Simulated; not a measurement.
Runs of the program on MgSi. It takes space group C2/m (No. 12, monoclinic). The conventional cell has a = 10.661 Å, b = 2.966 Å, c = 4.776 Å, α = 90.00°, β = 110.25°, γ = 90.00°. Si (site symmetry m) has 2 Si at 2.58 Å and 5 Mg at 2.82 to 2.92 Å as nearest neighbours. Mg (site symmetry m) is surrounded by 7 Si at 2.82 to 2.99 Å and 3 Mg at 2.97 to 3.07 Å. The cell comes from a database or a generator and needn't be the stable form of this composition.

```csv
task,level,cell,cutoff (eV),pressure (GPa),largest force (eV/Å)
relaxation of cell and atoms,PBEsol,relaxed,-,0.0,-
band structure,PBEsol,as given,147,-1.0,0.18
relaxation of cell and atoms,PBEsol,relaxed to 20 GPa,-,20.0,-
band structure,LDA,as given,148,(a),0.20
relaxation of cell and atoms,PBEsol,relaxed to 5 GPa,-,5.0,-
relaxation of cell and atoms,PBEsol,relaxed to 30 GPa,-,30.0,-
relaxation of cell and atoms,PBEsol,relaxed to 10 GPa,-,10.0,-
band structure,r2SCAN,as given,147,(b),0.22
```

Alike in all rows: potentials or basis all-electron LAPW, scalar-relativistic; no spin polarisation; k mesh 9 × 9 × 6; smearing fermi-dirac 0.05 eV; basis error allowed 0.002 eV/atom.

Estimate the missing entries.

(a) -2.7; (b) -0.8.

Wall time of the runs with 4 atoms in the input: LDA band structure, 14 s; PBEsol band structure, 15 s; r2SCAN band structure, 17 s; PBEsol cell relaxation (5 runs), 55 to 72 s each. They ran on 2 threads of Arm Neoverse V1 or Arm Neoverse V2. This isn't a like-for-like benchmark. The hosts were shared, and the program was a development build.
